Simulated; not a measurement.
# WCl6: a trial structure relaxed, part 2 of 3

Aim: relax WCl6 from this start, structure listed in a database for this formula (R-3, No. 148), and see where it ends.

DFT PBE, scalar-relativistic, plane waves, PAW. The steps go on from the part before.

### 3 Relaxing cell and atoms

input.yaml

```yaml
crystal:
  lattice:
    - [3.1177769355, 1.800049353, 5.6703230063]
    - [-3.1177769355, 1.800049353, 5.6703230063]
    - [0.0, -3.600098706, 5.6703230063]
  atoms:
    - { symbol: W, position: [0.0, 0.0, 0.0] }
    - { symbol: Cl, position: [0.9180995, 0.62369844, 0.22480635] }
    - { symbol: Cl, position: [0.0819005, 0.37630156, 0.77519365] }
    - { symbol: Cl, position: [0.22480635, 0.9180995, 0.62369844] }
    - { symbol: Cl, position: [0.62369844, 0.22480635, 0.9180995] }
    - { symbol: Cl, position: [0.77519365, 0.0819005, 0.37630156] }
    - { symbol: Cl, position: [0.37630156, 0.77519365, 0.0819005] }
basis:
  ecutwfc: 420
kpoints:
  mp_grid: { grid: [6, 6, 6] }
hamiltonian:
  xc: pbe
scf:
  occupations: { method: gaussian, width: 0.02 }
output:
  forces: true
  stress: true
  eigenvalues: true
relax:
  adjacent_minimum: "off"
  f_tol: 0.01
  max_steps: 80
  cell: { stress_tol: 0.05 }
```

On the command line:

```bash
$ dft run input.yaml --threads 1 --pin off --max-ram 2560MiB --backend cpu --events-out ev --progress --plain --runs-dir out
```

Log:

```text
Warning: RAYON_NUM_THREADS=1 ignored (pool sized by the plan → 1); use --threads N
Engine: dft, aarch64-unknown-linux-gnu
Pseudopotentials: kind: paw
Pseudopotential: W, paw, valence charge 14, recommended cutoff 420 eV (normal), W.paw
Pseudopotential: Cl, paw, valence charge 7, recommended cutoff 420 eV (normal), Cl.paw
Functional definition: PBE
  parameter kappa = 0.804
  parameter beta = 0.06672455060314922
  exchange = pbe_x(kappa = kappa, mu = beta*pi^2/3)
  correlation = pbe_c(beta = beta)
Crystal: 7 atoms, lattice volume = 190.936 Å³
Basis set: ecut = 420 eV, 3769 PW (Γ), exchange–correlation on 90×90×90 points (8 copies of the dense FFT grid, shifted against one another)
Bands: 35, of which v1, the nominal top of the filled ones, is band 28 counted from 1 (27 counted from 0)
Symmetry: 6 space group operations
Space group: R-3 (ITA 148), of the structure as read, at distance tolerance 5.8e-5 Å
k-points: 40 of 216
Non-local potential: W, projectors of the file, l = 0: 3, l = 1: 2, l = 2: 2, l = 3: 1
Non-local potential: Cl, projectors of the file, l = 0: 2, l = 1: 2, l = 2: 2
PAW form: soft (Blöchl's): semilocal exchange-correlation on the pseudo side does not see the compensation charge
PAW one-centre angular grid: W, 590 points (default); XC on 64 Gauss nodes
PAW one-centre angular grid: Cl, 110 points (default); XC on 64 Gauss nodes
Initial density: superposition of atomic densities (neutral atoms: chi_scale 0, normalization atom), corrected by the library's trained network
Initial wavefunctions: pseudopotential atomic-orbital guess
Functional: x = pbe(κ = 0.804, μ = 0.2195149727645171), c = pbe(β = 0.06672455060314922)
SCF iter   1: F=—  HF=-16867.842261 eV  |F-HF|=—  |Δ(HF+E_count)|=         —  Δρ=6.70e-4  dr2=7.88e-4  ethr=1.77e-3  ⟨swp⟩=8.2  Hψ=6575  notcnv=0
preconditioner: auto → Resta (q_TF=auto, 2.224 Å⁻¹)  ε∞=4.7  [insulator: Δε(μ)=1.722 eV  Ē_g=9.742 eV  σ=0.020 eV  W_gap=1.00  n_scr=34 (ndim 8)  ℏωp=18.6 eV  f_vac=0.077  D(μ)=0.00/eV (n_scr^D=0)  ε∞_Penn≈4.7]
SCF iter   2: F=—  HF=-16867.842552 eV  |F-HF|=—  |Δ(HF+E_count)|=   2.91e-4  Δρ=4.46e-4  dr2=5.76e-4  ethr=1.41e-6  ⟨swp⟩=3.1  Hψ=3360  notcnv=0  defer=76
SCF iter   3: F=—  HF=-16867.842593 eV  |F-HF|=—  |Δ(HF+E_count)|=   4.06e-5  Δρ=2.40e-4  dr2=5.86e-5  ethr=1.03e-6  ⟨swp⟩=1.8  Hψ=1612  notcnv=0  defer=76
SCF iter   4: F=—  HF=-16867.842828 eV  |F-HF|=—  |Δ(HF+E_count)|=   2.35e-4  Δρ=7.83e-5  dr2=1.73e-5  ethr=1.05e-7  ⟨swp⟩=2.0  Hψ=2279  notcnv=0  defer=76
SCF iter   5: F=—  HF=-16867.842850 eV  |F-HF|=—  |Δ(HF+E_count)|=   2.22e-5  Δρ=3.30e-5  dr2=4.68e-6  ethr=3.09e-8  ⟨swp⟩=2.4  Hψ=2083  notcnv=0  defer=76
SCF iter   6: F=-16867.842852 eV  HF=-16867.842852 eV  |F-HF|=3.09e-8  |Δ(HF+E_count)|=   2.20e-6  Δρ=4.95e-6  dr2=8.71e-8  ethr=1.79e-10  ⟨swp⟩=9.6  Hψ=7183  notcnv=0
SCF 1 converged in 6 iterations: F = -16867.842852 eV  dr2 = 8.71e-8
relax step   1: F+E_penalty+E_count = -16867.84285210 eV  Δ(F+E_penalty+E_count) = +0.000e0 eV  max|allowed force component| = 1.212e-1 eV/Å  Δτ_max = 0.0000 Å  P = +1.607 GPa  Ω = 190.936 Å³  (6 SCF iters, dr2 threshold 1.00e-7 eV, accepted)
Crystal: 7 atoms, lattice volume = 211.741 Å³
Basis set: ecut = 420 eV, 4159 PW (Γ), exchange–correlation on 90×90×90 points (8 copies of the dense FFT grid, shifted against one another)
Initial density: handed on by an earlier stage of this run
Initial wavefunctions: those handed on with the density
iter 1 solved again at ethr=7.10e-5 eV; its pass at ethr=3.10e-3 eV (dr2=3.98e-2 eV) is discarded
SCF iter   1: F=—  HF=-16867.937953 eV  |F-HF|=—  |Δ(HF+E_count)|=         —  Δρ=4.48e-3  dr2=3.60e-2  ethr=7.10e-5  ⟨swp⟩=2.0  Hψ=7824  notcnv=0
preconditioner: auto → Resta (q_TF=auto, 2.186 Å⁻¹)  ε∞=4.4  [insulator: Δε(μ)=1.761 eV  Ē_g=9.571 eV  σ=0.020 eV  W_gap=1.00  n_scr=34 (ndim 8)  ℏωp=17.7 eV  f_vac=0.150  D(μ)=0.00/eV (n_scr^D=0)  ε∞_Penn≈4.4]
SCF iter   2: F=—  HF=-16867.930101 eV  |F-HF|=—  |Δ(HF+E_count)|=   7.85e-3  Δρ=2.24e-3  dr2=7.95e-3  ethr=6.43e-5  ⟨swp⟩=3.2  Hψ=2587  notcnv=0
SCF iter   3: F=—  HF=-16867.929080 eV  |F-HF|=—  |Δ(HF+E_count)|=   1.02e-3  Δρ=4.13e-4  dr2=4.36e-4  ethr=1.42e-5  ⟨swp⟩=2.1  Hψ=2387  notcnv=0
SCF iter   4: F=—  HF=-16867.929347 eV  |F-HF|=—  |Δ(HF+E_count)|=   2.68e-4  Δρ=3.48e-4  dr2=6.82e-4  ethr=7.78e-7  ⟨swp⟩=2.9  Hψ=2709  notcnv=0
SCF iter   5: F=—  HF=-16867.929277 eV  |F-HF|=—  |Δ(HF+E_count)|=   7.05e-5  Δρ=5.75e-5  dr2=1.45e-5  ethr=7.78e-7  ⟨swp⟩=2.5  Hψ=2357  notcnv=0
SCF iter   6: F=-16867.929287 eV  HF=-16867.929286 eV  |F-HF|=2.20e-7  |Δ(HF+E_count)|=   9.48e-6  Δρ=1.04e-5  dr2=6.24e-7  ethr=1.25e-9  ⟨swp⟩=5.9  Hψ=6531  notcnv=0
SCF 2 converged in 6 iterations: F = -16867.929287 eV  dr2 = 6.24e-7
relax step   2: F+E_penalty+E_count = -16867.92928653 eV  Δ(F+E_penalty+E_count) = -8.643e-2 eV  max|allowed force component| = 2.861e-2 eV/Å  Δτ_max = 0.0693 Å  P = +0.406 GPa  Ω = 211.741 Å³  energy of the carried Pulay correction = -1.239e-3 eV  (6 SCF iters, dr2 threshold 7.00e-7 eV, accepted)
Crystal: 7 atoms, lattice volume = 226.682 Å³
Basis set: ecut = 420 eV, 4413 PW (Γ), exchange–correlation on 90×90×90 points (8 copies of the dense FFT grid, shifted against one another)
iter 1 solved again at ethr=3.43e-5 eV; its pass at ethr=3.10e-3 eV (dr2=1.92e-2 eV) is discarded
SCF iter   1: F=—  HF=-16867.947121 eV  |F-HF|=—  |Δ(HF+E_count)|=         —  Δρ=3.15e-3  dr2=1.82e-2  ethr=3.43e-5  ⟨swp⟩=2.5  Hψ=8118  notcnv=0
preconditioner: auto → Resta (q_TF=auto, 2.161 Å⁻¹)  ε∞=4.2  [insulator: Δε(μ)=1.775 eV  Ē_g=9.510 eV  σ=0.020 eV  W_gap=1.00  n_scr=34 (ndim 8)  ℏωp=17.1 eV  f_vac=0.202  D(μ)=0.00/eV (n_scr^D=0)  ε∞_Penn≈4.2]
SCF iter   2: F=—  HF=-16867.943786 eV  |F-HF|=—  |Δ(HF+E_count)|=   3.34e-3  Δρ=1.58e-3  dr2=4.81e-3  ethr=3.25e-5  ⟨swp⟩=3.0  Hψ=2594  notcnv=0
SCF iter   3: F=—  HF=-16867.943396 eV  |F-HF|=—  |Δ(HF+E_count)|=   3.89e-4  Δρ=8.08e-4  dr2=2.31e-3  ethr=8.60e-6  ⟨swp⟩=2.8  Hψ=2582  notcnv=0
SCF iter   4: F=—  HF=-16867.943150 eV  |F-HF|=—  |Δ(HF+E_count)|=   2.46e-4  Δρ=1.88e-4  dr2=1.07e-4  ethr=4.12e-6  ⟨swp⟩=1.0  Hψ=1401  notcnv=0
SCF iter   5: F=—  HF=-16867.943206 eV  |F-HF|=—  |Δ(HF+E_count)|=   5.58e-5  Δρ=3.79e-5  dr2=8.75e-6  ethr=1.92e-7  ⟨swp⟩=2.4  Hψ=2193  notcnv=0
SCF iter   6: F=—  HF=-16867.943210 eV  |F-HF|=—  |Δ(HF+E_count)|=   4.08e-6  Δρ=1.34e-5  dr2=6.79e-7  ethr=1.56e-8  ⟨swp⟩=2.0  Hψ=2111  notcnv=0
SCF iter   7: F=-16867.943210 eV  HF=-16867.943210 eV  |F-HF|=5.02e-8  |Δ(HF+E_count)|=   3.29e-7  Δρ=3.04e-6  dr2=4.17e-8  ethr=1.09e-9  ⟨swp⟩=6.5  Hψ=5713  notcnv=0
SCF 3 converged in 7 iterations: F = -16867.943210 eV  dr2 = 4.17e-8
relax step   3: F+E_penalty+E_count = -16867.94321024 eV  Δ(F+E_penalty+E_count) = -1.392e-2 eV  max|allowed force component| = 1.187e-1 eV/Å  Δτ_max = 0.0573 Å  P = +0.262 GPa  Ω = 226.682 Å³  energy of the carried Pulay correction = -2.053e-3 eV  (7 SCF iters, dr2 threshold 6.12e-7 eV, accepted)
Crystal: 7 atoms, lattice volume = 234.372 Å³
Basis set: ecut = 420 eV, 4599 PW (Γ), exchange–correlation on 90×90×90 points (8 copies of the dense FFT grid, shifted against one another)
iter 1 solved again at ethr=8.11e-6 eV; its pass at ethr=3.10e-3 eV (dr2=4.54e-3 eV) is discarded
SCF iter   1: F=—  HF=-16867.956450 eV  |F-HF|=—  |Δ(HF+E_count)|=         —  Δρ=1.64e-3  dr2=4.84e-3  ethr=8.11e-6  ⟨swp⟩=2.0  Hψ=8048  notcnv=0
preconditioner: auto → Resta (q_TF=auto, 2.149 Å⁻¹)  ε∞=4.1  [insulator: Δε(μ)=1.816 eV  Ē_g=9.498 eV  σ=0.020 eV  W_gap=1.00  n_scr=46 (ndim 8)  ℏωp=16.8 eV  f_vac=0.226  D(μ)=0.00/eV (n_scr^D=0)  ε∞_Penn≈4.1]
SCF iter   2: F=—  HF=-16867.955584 eV  |F-HF|=—  |Δ(HF+E_count)|=   8.66e-4  Δρ=8.32e-4  dr2=1.29e-3  ethr=8.11e-6  ⟨swp⟩=2.1  Hψ=2364  notcnv=0
SCF iter   3: F=—  HF=-16867.955471 eV  |F-HF|=—  |Δ(HF+E_count)|=   1.13e-4  Δρ=4.21e-4  dr2=5.48e-4  ethr=2.30e-6  ⟨swp⟩=2.3  Hψ=2491  notcnv=0
SCF iter   4: F=—  HF=-16867.955453 eV  |F-HF|=—  |Δ(HF+E_count)|=   1.85e-5  Δρ=8.29e-5  dr2=1.76e-5  ethr=9.79e-7  ⟨swp⟩=2.0  Hψ=2000  notcnv=0
SCF iter   5: F=—  HF=-16867.955462 eV  |F-HF|=—  |Δ(HF+E_count)|=   9.39e-6  Δρ=1.87e-5  dr2=1.30e-6  ethr=3.15e-8  ⟨swp⟩=2.6  Hψ=2401  notcnv=0
SCF iter   6: F=-16867.955463 eV  HF=-16867.955463 eV  |F-HF|=3.55e-8  |Δ(HF+E_count)|=   1.09e-6  Δρ=3.20e-6  dr2=3.02e-8  ethr=1.25e-9  ⟨swp⟩=6.7  Hψ=5590  notcnv=0
SCF 4 converged in 6 iterations: F = -16867.955463 eV  dr2 = 3.02e-8
relax step   4: F+E_penalty+E_count = -16867.95546310 eV  Δ(F+E_penalty+E_count) = -1.225e-2 eV  max|allowed force component| = 3.149e-2 eV/Å  Δτ_max = 0.0331 Å  P = +0.183 GPa  Ω = 234.372 Å³  energy of the carried Pulay correction = -2.450e-3 eV  (6 SCF iters, dr2 threshold 7.00e-7 eV, accepted)
Crystal: 7 atoms, lattice volume = 238.858 Å³
Basis set: ecut = 420 eV, 4629 PW (Γ), exchange–correlation on 90×90×90 points (8 copies of the dense FFT grid, shifted against one another)
iter 1 solved again at ethr=8.72e-6 eV; its pass at ethr=3.10e-3 eV (dr2=4.88e-3 eV) is discarded
SCF iter   1: F=—  HF=-16867.957276 eV  |F-HF|=—  |Δ(HF+E_count)|=         —  Δρ=1.86e-3  dr2=4.52e-3  ethr=8.72e-6  ⟨swp⟩=2.1  Hψ=7810  notcnv=0
preconditioner: auto → Resta (q_TF=auto, 2.142 Å⁻¹)  ε∞=4.1  [insulator: Δε(μ)=1.850 eV  Ē_g=9.467 eV  σ=0.020 eV  W_gap=1.00  n_scr=46 (ndim 8)  ℏωp=16.6 eV  f_vac=0.236  D(μ)=0.00/eV (n_scr^D=0)  ε∞_Penn≈4.1]
SCF iter   2: F=—  HF=-16867.956717 eV  |F-HF|=—  |Δ(HF+E_count)|=   5.59e-4  Δρ=9.96e-4  dr2=1.27e-3  ethr=8.07e-6  ⟨swp⟩=1.0  Hψ=1400  notcnv=0
SCF iter   3: F=—  HF=-16867.956752 eV  |F-HF|=—  |Δ(HF+E_count)|=   3.52e-5  Δρ=3.45e-4  dr2=7.68e-4  ethr=2.26e-6  ⟨swp⟩=3.0  Hψ=2668  notcnv=0
SCF iter   4: F=—  HF=-16867.956652 eV  |F-HF|=—  |Δ(HF+E_count)|=   9.95e-5  Δρ=9.35e-5  dr2=2.78e-5  ethr=1.37e-6  ⟨swp⟩=1.3  Hψ=1412  notcnv=0
SCF iter   5: F=—  HF=-16867.956696 eV  |F-HF|=—  |Δ(HF+E_count)|=   4.36e-5  Δρ=2.89e-5  dr2=2.39e-6  ethr=4.97e-8  ⟨swp⟩=2.2  Hψ=1893  notcnv=0
SCF iter   6: F=—  HF=-16867.956698 eV  |F-HF|=—  |Δ(HF+E_count)|=   1.61e-6  Δρ=5.66e-6  dr2=1.98e-7  ethr=4.27e-9  ⟨swp⟩=2.1  Hψ=1990  notcnv=0
SCF iter   7: F=-16867.956698 eV  HF=-16867.956698 eV  |F-HF|=4.85e-9  |Δ(HF+E_count)|=   1.13e-7  Δρ=1.57e-6  dr2=1.54e-8  ethr=1.91e-10  ⟨swp⟩=6.2  Hψ=5368  notcnv=0
SCF 5 converged in 7 iterations: F = -16867.956698 eV  dr2 = 1.54e-8
relax step   5: F+E_penalty+E_count = -16867.95669778 eV  Δ(F+E_penalty+E_count) = -1.235e-3 eV  max|allowed force component| = 3.597e-2 eV/Å  Δτ_max = 0.0468 Å  P = -0.118 GPa  Ω = 238.858 Å³  energy of the carried Pulay correction = -2.675e-3 eV  (7 SCF iters, dr2 threshold 1.07e-7 eV, accepted)
Crystal: 7 atoms, lattice volume = 239.956 Å³
iter 1 solved again at ethr=7.61e-7 eV; its pass at ethr=3.10e-3 eV (dr2=4.26e-4 eV) is discarded
SCF iter   1: F=—  HF=-16867.957044 eV  |F-HF|=—  |Δ(HF+E_count)|=         —  Δρ=3.44e-4  dr2=4.42e-4  ethr=7.61e-7  ⟨swp⟩=2.6  Hψ=6987  notcnv=0
preconditioner: auto → Resta (q_TF=auto, 2.141 Å⁻¹)  ε∞=4.1  [insulator: Δε(μ)=1.852 eV  Ē_g=9.475 eV  σ=0.020 eV  W_gap=1.00  n_scr=46 (ndim 8)  ℏωp=16.6 eV  f_vac=0.238  D(μ)=0.00/eV (n_scr^D=0)  ε∞_Penn≈4.1]
SCF iter   2: F=—  HF=-16867.957002 eV  |F-HF|=—  |Δ(HF+E_count)|=   4.20e-5  Δρ=2.06e-4  dr2=1.44e-4  ethr=7.61e-7  ⟨swp⟩=2.0  Hψ=1760  notcnv=0
SCF iter   3: F=—  HF=-16867.956981 eV  |F-HF|=—  |Δ(HF+E_count)|=   2.04e-5  Δρ=1.13e-4  dr2=1.60e-5  ethr=2.57e-7  ⟨swp⟩=2.4  Hψ=2406  notcnv=0
SCF iter   4: F=—  HF=-16867.957023 eV  |F-HF|=—  |Δ(HF+E_count)|=   4.16e-5  Δρ=1.56e-5  dr2=4.87e-7  ethr=2.87e-8  ⟨swp⟩=2.0  Hψ=2400  notcnv=0
SCF iter   5: F=-16867.957023 eV  HF=-16867.957023 eV  |F-HF|=2.25e-8  |Δ(HF+E_count)|=   1.76e-7  Δρ=2.73e-6  dr2=3.21e-8  ethr=1.44e-10  ⟨swp⟩=6.9  Hψ=5600  notcnv=0
SCF 6 converged in 5 iterations: F = -16867.957023 eV  dr2 = 3.21e-8
relax step   6: F+E_penalty+E_count = -16867.95702290 eV  Δ(F+E_penalty+E_count) = -3.251e-4 eV  max|allowed force component| = 1.023e-3 eV/Å  Δτ_max = 0.0067 Å  P = +0.009 GPa  Ω = 239.956 Å³  energy of the carried Pulay correction = -2.730e-3 eV  (5 SCF iters, dr2 threshold 8.09e-8 eV, accepted)
Basis set: ecut = 420 eV, 4629 PW (Γ), exchange–correlation on 100×100×100 points (8 copies of the dense FFT grid, shifted against one another)
Initial wavefunctions: pseudopotential atomic-orbital guess (no wavefunctions were taken with the density)
iter 1 solved again at ethr=1.20e-6 eV; its pass at ethr=3.10e-3 eV (dr2=6.70e-4 eV) is discarded
SCF iter   1: F=—  HF=-16867.961753 eV  |F-HF|=—  |Δ(HF+E_count)|=         —  Δρ=2.43e-4  dr2=1.42e-5  ethr=1.20e-6  ⟨swp⟩=3.0  Hψ=10370  notcnv=0
preconditioner: auto → Resta (q_TF=auto, 2.141 Å⁻¹)  ε∞=4.1  [insulator: Δε(μ)=1.860 eV  Ē_g=9.479 eV  σ=0.020 eV  W_gap=1.00  n_scr=46 (ndim 8)  ℏωp=16.6 eV  f_vac=0.237  D(μ)=0.00/eV (n_scr^D=0)  ε∞_Penn≈4.1]
SCF iter   2: F=—  HF=-16867.962812 eV  |F-HF|=—  |Δ(HF+E_count)|=   1.06e-3  Δρ=1.25e-4  dr2=3.76e-6  ethr=2.54e-8  ⟨swp⟩=2.0  Hψ=2434  notcnv=0
SCF iter   3: F=—  HF=-16867.963082 eV  |F-HF|=—  |Δ(HF+E_count)|=   2.70e-4  Δρ=4.42e-6  dr2=2.31e-8  ethr=6.72e-9  ⟨swp⟩=2.0  Hψ=2520  notcnv=0
SCF iter   4: F=—  HF=-16867.963082 eV  |F-HF|=—  |Δ(HF+E_count)|=   3.54e-8  Δρ=2.65e-6  dr2=4.54e-8  ethr=4.12e-11  ⟨swp⟩=2.1  Hψ=2511  notcnv=0
SCF iter   5: F=—  HF=-16867.963082 eV  |F-HF|=—  |Δ(HF+E_count)|=   4.10e-9  Δρ=3.32e-7  dr2=5.39e-10  ethr=4.12e-11  ⟨swp⟩=2.0  Hψ=1760  notcnv=0
SCF iter   6: F=-16867.963082 eV  HF=-16867.963082 eV  |F-HF|=3.64e-11  |Δ(HF+E_count)|=  1.64e-10  Δρ=9.47e-8  dr2=3.52e-11  ethr=1.00e-12  ⟨swp⟩=5.9  Hψ=5774  notcnv=0
SCF 7 converged in 6 iterations: F = -16867.963082 eV  dr2 = 3.52e-11
relax step   7: F+E_penalty+E_count = -16867.96308182 eV  Δ(F+E_penalty+E_count) = -6.059e-3 eV  max|allowed force component| = 2.680e-4 eV/Å  Δτ_max = 0.0000 Å  P = +0.041 GPa  Ω = 239.956 Å³  stress off target by 4.60e-2 GPa  SCF on the basis re-selected at this cell (its energy is not comparable with the rows above)  (6 SCF iters)
basis re-selected at this cell: Δ(F+E_penalty+E_count) = -6.059e-3 eV, ΔP = +0.031 GPa vs the last step (what re-selecting the basis moved, of the pressure what is left beyond the Pulay correction that the steps carried, after the strain that the cell walked since its last selection, with what the two solves' SCF thresholds leave and, on support functions, any second-order correction that the steps lacked; it is no measure of the basis error at this ecutwfc). The dense FFT grid was sized anew with the basis: this SCF ran on 50×50×50 points, the steps before it on 45×45×45, so part of this shift can come from that change (see relax.cell in the input reference). This SCF's stress stands 4.60e-2 GPa from its target on what of the cell is left free (relax.cell.stress_tol is 5.00e-2 GPa) and its largest allowed force component is 2.68e-4 eV/Å (relax.f_tol is 1.00e-2 eV/Å): within both
SCF converged after 6 iterations
Free energy (F): -16867.963082 eV
Harris-Foulkes:  -16867.963082 eV  (|F-HF|=3.64e-11)
Internal energy: -16867.963082 eV  (E = F + TS)
E sigma→0 (E₀):  -16867.963082 eV
Fermi energy:    0.568577 eV
--- Per-component energies (eV) ---
  E_band       = -625.628243
  E_kinetic    = 1405.344241
  E_local      = -4420.349656  (includes V_loc(G=0)·N_el)
  E_nonlocal   = 168.961198
  E_hartree    = 1643.108108
  E_xc         = -903.658406
  E_vxc        = -962.544796  (∫ρ·V_xc dr)
  E_paw        = -12515.825367  (= ΣΔE_a)
  E_vpaw       = -103.255814  (= ΣTr[D̂ρ^β])
  E_aug_tail   = 0.000486  (compensation charges beyond the density's cutoff)
  E_ewald      = -2245.543685
  E_smearing   = -0.000000  (= −TS)
  E_closure    = 0.000000  (closes the sum)
  Σ components = -16867.963082   (vs F -16867.963082, Δ=0.00e0)
--- Forces (eV/Å), atoms counted from 1 ---
  atom   1  W     -0.00000000     0.00000000    -0.00000000
  atom   2  Cl    -0.00020149    -0.00008949    -0.00026798
  atom   3  Cl     0.00020149     0.00008949     0.00026798
  atom   4  Cl     0.00017825    -0.00012975    -0.00026798
  atom   5  Cl     0.00002324     0.00021925    -0.00026798
  atom   6  Cl    -0.00017825     0.00012975     0.00026798
  atom   7  Cl    -0.00002324    -0.00021925     0.00026798
  max |Σ_I F_I| component: 2.32e-18 eV/Å
--- Stress (GPa, compression-positive) ---
        0.045999      -0.000000       0.000000
        0.000000       0.045999       0.000000
       -0.000000       0.000000       0.029852
  P = ⅓ Tr σ = 0.0406 GPa (0.406 kbar)
--- Band table (eV; the first three rows and the last of 40) ---
  k-point 0: bands = ["-75.1795", "-39.2855", "-39.2855", "-39.2849", "-14.4197", "-13.6641", "-13.6641", "-13.4584", "-13.4406", "-13.4406", "-4.4195", "-3.9697", "-3.9697", "-3.5065", "-3.3947", "-3.3947", "-2.6164", "-2.6164", "-2.5134", "-1.2951", "-0.9580", "-0.9580", "-0.7201", "-0.7201", "-0.6912", "-0.6425", "-0.4724", "-0.4724", "1.4986", "1.6679", "1.6679", "5.1521", "5.1521", "6.3762", "8.1766"]
  k-point 1: bands = ["-75.1795", "-39.2856", "-39.2856", "-39.2849", "-14.4038", "-13.6667", "-13.6617", "-13.4647", "-13.4542", "-13.4426", "-4.3907", "-3.9822", "-3.9702", "-3.4760", "-3.4077", "-3.3758", "-2.6274", "-2.5622", "-2.4954", "-1.2385", "-1.0385", "-0.9727", "-0.8853", "-0.8056", "-0.7245", "-0.5713", "-0.4607", "-0.4317", "1.5535", "1.6453", "1.7076", "5.1007", "5.1379", "6.6521", "8.3658"]
  k-point 2: bands = ["-75.1795", "-39.2856", "-39.2856", "-39.2849", "-14.3700", "-13.6712", "-13.6562", "-13.5069", "-13.4593", "-13.4426", "-4.3343", "-4.0064", "-3.9779", "-3.4565", "-3.3609", "-3.3037", "-2.6799", "-2.5150", "-2.4218", "-1.2280", "-1.1953", "-1.0878", "-0.9894", "-0.8894", "-0.7527", "-0.4817", "-0.4524", "-0.4202", "1.5734", "1.6499", "1.8018", "5.0014", "5.1200", "7.3814", "8.3952"]
  k-point 39: bands = ["-75.1795", "-39.2856", "-39.2856", "-39.2849", "-14.3654", "-13.6563", "-13.6563", "-13.5341", "-13.4494", "-13.4494", "-4.2673", "-4.0034", "-4.0034", "-3.3632", "-3.3257", "-3.3257", "-2.5219", "-2.5219", "-2.4816", "-1.3913", "-1.2767", "-1.1591", "-1.1591", "-0.7562", "-0.7562", "-0.5668", "-0.4534", "-0.4534", "1.6608", "1.7682", "1.7682", "5.0133", "5.0133", "7.9166", "7.9297"]
--- Relaxed structure (6 steps of the walk, 6 accepted, 1 SCFs on fresh bases) ---
  F+E_penalty+E_count = -16867.96308182 eV   max|allowed force component| = 2.680e-4 eV/Å   (the final SCF, on the basis selected at the relaxed cell)
  cell:  # Å, volume = 239.9557 Å³
    - [3.384117287562966, 1.9538210269437442, 6.048526743271997]
    - [-3.384117287562966, 1.9538210269437442, 6.048526743271997]
    - [7.982003922089718e-19, -3.907642053887488, 6.048526743271997]
  atoms:
    - { symbol: W, position: [3.397010374972721e-19, -4.551526180110336e-19, -9.214396315493663e-20] }
    - { symbol: Cl, position: [0.9119697320894239, 0.6560960278591265, 0.2118229137442202] }
    - { symbol: Cl, position: [0.08803026791057594, 0.3439039721408733, 0.7881770862557795] }
    - { symbol: Cl, position: [0.2118229137442202, 0.9119697320894238, 0.6560960278591265] }
    - { symbol: Cl, position: [0.6560960278591265, 0.21182291374422024, 0.9119697320894238] }
    - { symbol: Cl, position: [0.7881770862557795, 0.08803026791057605, 0.3439039721408733] }
    - { symbol: Cl, position: [0.3439039721408733, 0.7881770862557795, 0.08803026791057594] }
```

Run time: 3.1 min. Hardware: 1 thread of Arm Neoverse N1, shared host; peak memory 0.6 GiB.

Step by step:

| step | energy from step 1 (eV/cell) | largest force component (eV/Å) | pressure (GPa) | volume (Å³) |
| --- | --- | --- | --- | --- |
| 1 | 0.0000 | 0.1212 | 1.61 | 190.94 |
| 2 | -0.0864 | 0.0286 | 0.41 | 211.74 |
| 3 | -0.1004 | 0.1187 | 0.26 | 226.68 |
| 4 | -0.1126 | 0.0315 | 0.18 | 234.37 |
| 5 | -0.1138 | 0.0360 | -0.12 | 238.86 |
| 6 | -0.1142 | 0.0010 | 0.01 | 239.96 |
| 7 | -0.1202 | 0.0003 | 0.04 | 239.96 |

Step 1 is the start. Step 7 repeats the geometry before it on a plane-wave basis chosen anew for that cell, so its energy need not be comparable with the rows above.

Lengths and angles in the start's conventional setting:

|  | before | after | change |
| --- | --- | --- | --- |
| a (Å) | 6.236 | 6.768 | +8.5 % |
| b (Å) | 6.236 | 6.768 | +8.5 % |
| c (Å) | 17.011 | 18.146 | +6.7 % |
| volume (Å³/atom) | 27.28 | 34.28 | +25.7 % |
| shortest distance (Å) | 2.294 | 2.306 | +0.5 % |
| space group (0.01 Å) | R-3 | R-3 | same |

The end holds layers, chains or molecules that no bond joins, and this functional has no dispersion term, so the space between them comes out too large.

Forces and stress were held to the start's 6 operations: a distortion of lower symmetry was not tested.

(Continued in part 3 of 3.)
